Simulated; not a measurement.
**MgO: band edges up the ladder**

How do gap and band edges of MgO move from rung to rung, and at what price?

Program: an electronic-structure code. Level of theory: DFT PBE, scalar-relativistic, plane waves, PAW. These are calculated values, not measurements.

That is the level of the relaxation; later steps name their own.

**What was measured.**

“Electronic structure of alkaline earth and post-transition metal oxides”, 2009, arxiv:0908.1581 quotes, for a bulk crystal of MgO: band gap 7.83 eV.

From “Positive-electrode properties and crystal structures of Mg-rich transition metal oxides for magnesium rechargeable batteries”, 2022, pmc:9613765, for a powder of MgO: lattice constant a 4.2127 ± 0.0001 Å.

The results are compared with them further down.

## Step 1: The starting structure

Symmetry: Fm-3m, No. 225, cubic system. The conventional cell has a = 4.217 Å, b = 4.217 Å, c = 4.217 Å, α = 90.00°, β = 90.00°, γ = 90.00°. Mg (site symmetry m-3m) is surrounded by 6 O at 2.11 Å. Around O (site symmetry m-3m) lie 6 Mg at 2.11 Å.

As a file:

```cif
data_structure
_symmetry_space_group_name_H-M 'Fm-3m'
_symmetry_Int_Tables_number 225
_cell_length_a 4.2170
_cell_length_b 4.2170
_cell_length_c 4.2170
_cell_angle_alpha 90.000
_cell_angle_beta 90.000
_cell_angle_gamma 90.000
_cell_volume 74.99
loop_
_atom_site_label
_atom_site_type_symbol
_atom_site_symmetry_multiplicity
_atom_site_Wyckoff_symbol
_atom_site_fract_x
_atom_site_fract_y
_atom_site_fract_z
_atom_site_occupancy
Mg1 Mg 4 a 0.00000 0.00000 0.00000 1
O1 O 4 b 0.50000 0.00000 0.00000 1
```

## Step 2: A first look at the start

Contents of input.yaml:

```yaml
crystal:
  lattice:
    - [0.0, 2.1085, 2.1085]
    - [2.1085, 0.0, 2.1085]
    - [2.1085, 2.1085, 0.0]
  atoms:
    - { symbol: Mg, position: [0.0, 0.0, 0.0] }
    - { symbol: O, position: [0.5, 0.5, 0.5] }
basis:
  ecutwfc: 420
kpoints:
  mp_grid: { grid: [8, 8, 8] }
hamiltonian:
  xc: pbe
scf:
  occupations: { method: gaussian, width: 0.1 }
output:
  forces: true
  stress: true
  eigenvalues: true
```

Started as:

```
$ dft run input.yaml --threads 1 --pin off --max-ram 2560MiB --backend cpu --events-out ev --progress --plain --runs-dir out
```

The log of the run:

```text
Warning: RAYON_NUM_THREADS=1 ignored (pool sized by the plan → 1); use --threads N
Engine: dft, x86_64-unknown-linux-gnu
Pseudopotentials: kind: paw
Pseudopotential: Mg, paw, valence charge 10, recommended cutoff 420 eV (normal), Mg.paw
Pseudopotential: O, paw, valence charge 6, recommended cutoff 420 eV (normal), O.paw
Functional definition: PBE
  parameter kappa = 0.804
  parameter beta = 0.06672455060314922
  exchange = pbe_x(kappa = kappa, mu = beta*pi^2/3)
  correlation = pbe_c(beta = beta)
Crystal: 2 atoms, lattice volume = 18.748 Å³
Basis set: ecut = 420 eV, 339 PW (Γ), exchange–correlation on 40×40×40 points (8 copies of the dense FFT grid, shifted against one another)
Bands: 12, of which v1, the nominal top of the filled ones, is band 8 counted from 1 (7 counted from 0)
Symmetry: 48 space group operations
Space group: Fm-3m (ITA 225), of the structure as read, at distance tolerance 2.7e-5 Å
k-points: 29 of 512
Non-local potential: Mg, projectors of the file, l = 0: 3, l = 1: 2, l = 2: 1
Non-local potential: O, projectors of the file, l = 0: 2, l = 1: 2, l = 2: 1
PAW form: soft (Blöchl's): semilocal exchange-correlation on the pseudo side does not see the compensation charge
PAW one-centre angular grid: Mg, 110 points (default); XC on 64 Gauss nodes
PAW one-centre angular grid: O, 110 points (default); XC on 64 Gauss nodes
Initial density: superposition of atomic densities (neutral atoms: chi_scale 0, normalization atom), corrected by the library's trained network
Initial wavefunctions: pseudopotential atomic-orbital guess
Functional: x = pbe(κ = 0.804, μ = 0.2195149727645171), c = pbe(β = 0.06672455060314922)
SCF iter   1: F=—  HF=-2494.132296 eV  |F-HF|=—  |Δ(HF+E_count)|=         —  Δρ=5.79e-4  dr2=8.87e-6  ethr=1.77e-3  ⟨swp⟩=5.0  Hψ=1964  notcnv=0
preconditioner: auto → none  [insulator: Δε(μ)=4.708 eV  Ē_g=18.502 eV  σ=0.100 eV  W_gap=1.00  n_scr=8 (ndim 8)  ℏωp=24.3 eV  f_vac=0.000  D(μ)=0.00/eV (n_scr^D=0)  ε∞_Penn≈2.7]
SCF iter   2: F=—  HF=-2494.132645 eV  |F-HF|=—  |Δ(HF+E_count)|=   3.49e-4  Δρ=3.90e-4  dr2=1.16e-5  ethr=5.55e-8  ⟨swp⟩=3.7  Hψ=1015  notcnv=0
SCF iter   3: F=—  HF=-2494.132663 eV  |F-HF|=—  |Δ(HF+E_count)|=   1.81e-5  Δρ=2.31e-4  dr2=3.42e-6  ethr=5.55e-8  ⟨swp⟩=2.0  Hψ=551  notcnv=0
SCF iter   4: F=—  HF=-2494.132682 eV  |F-HF|=—  |Δ(HF+E_count)|=   1.88e-5  Δρ=4.27e-5  dr2=1.59e-7  ethr=2.14e-8  ⟨swp⟩=2.0  Hψ=551  notcnv=0
iter 5 did not close the SCF: its close was put off for the readings that it lacked (scf_convergence_deferred on its scf_iter line)
SCF iter   5: F=-2494.132682 eV  HF=-2494.132682 eV  |F-HF|=1.88e-8  |Δ(HF+E_count)|=   5.23e-8  Δρ=1.26e-5  dr2=1.48e-8  ethr=9.95e-10  ⟨swp⟩=2.2  Hψ=568  notcnv=0
SCF iter   6: F=-2494.132682 eV  HF=-2494.132682 eV  |F-HF|=2.90e-9  |Δ(HF+E_count)|=   7.79e-9  Δρ=4.86e-6  dr2=2.46e-9  ethr=9.22e-11  ⟨swp⟩=1.8  Hψ=1132  notcnv=0
SCF 1 converged in 6 iterations: F = -2494.132682 eV  dr2 = 2.46e-9
SCF converged after 6 iterations
Free energy (F): -2494.132682 eV
Harris-Foulkes:  -2494.132682 eV  (|F-HF|=2.90e-9)
Internal energy: -2494.132682 eV  (E = F + TS)
E sigma→0 (E₀):  -2494.132682 eV
Fermi energy:    10.447088 eV
--- Per-component energies (eV) ---
  E_band       = -293.272062
  E_kinetic    = 255.750226
  E_local      = -1604.634461  (includes V_loc(G=0)·N_el)
  E_nonlocal   = 142.806510
  E_hartree    = 555.153694
  E_xc         = -105.260226
  E_vxc        = -134.890686  (∫ρ·V_xc dr)
  E_paw        = -450.094069  (= ΣΔE_a)
  E_vpaw       = -62.612022  (= ΣTr[D̂ρ^β])
  E_aug_tail   = 0.002520  (compensation charges beyond the density's cutoff)
  E_ewald      = -1287.856876
  E_smearing   = -0.000000  (= −TS)
  E_closure    = 0.000000  (closes the sum)
  Σ components = -2494.132682   (vs F -2494.132682, Δ=0.00e0)
--- Forces (eV/Å), atoms counted from 1 ---
  atom   1  Mg    -0.00000000     0.00000000     0.00000000
  atom   2  O      0.00000000    -0.00000000     0.00000000
  max |Σ_I F_I| component: 1.53e-29 eV/Å
--- Stress (GPa, compression-positive) ---
        4.091007       0.000000       0.000000
       -0.000000       4.091007       0.000000
        0.000000       0.000000       4.091007
  P = ⅓ Tr σ = 4.0910 GPa (40.910 kbar)
--- Band table (eV; the first three rows and the last of 29) ---
  k-point 0: bands = ["-64.2175", "-30.9390", "-30.9390", "-30.9390", "-9.1430", "8.0914", "8.0914", "8.0914", "12.8004", "23.8927", "23.8927", "23.8927"]
  k-point 1: bands = ["-64.2163", "-30.9516", "-30.9402", "-30.9402", "-8.9756", "7.1410", "7.9892", "7.9892", "13.7133", "22.2083", "24.2477", "24.2477"]
  k-point 2: bands = ["-64.2133", "-30.9818", "-30.9433", "-30.9433", "-8.5419", "5.4464", "7.7544", "7.7544", "15.1632", "20.6567", "24.7386", "24.7386"]
  k-point 28: bands = ["-64.2062", "-30.9892", "-30.9892", "-30.9693", "-7.5522", "5.1702", "5.1702", "6.3330", "19.7290", "19.7290", "20.2311", "23.5853"]
```

Run time: 0.52 s. Hardware: 1 thread of Intel Xeon Platinum 8488C (Sapphire Rapids), shared host; peak memory 0.28 GiB.

Read-out: pressure 4.1 GPa, largest force 0.00 eV/Å, gap on this mesh 4.71 eV. By this gap the next run takes a mesh of 10×10×10 and a smearing of 0.02 eV.

(Continued in part 2 of 3.)
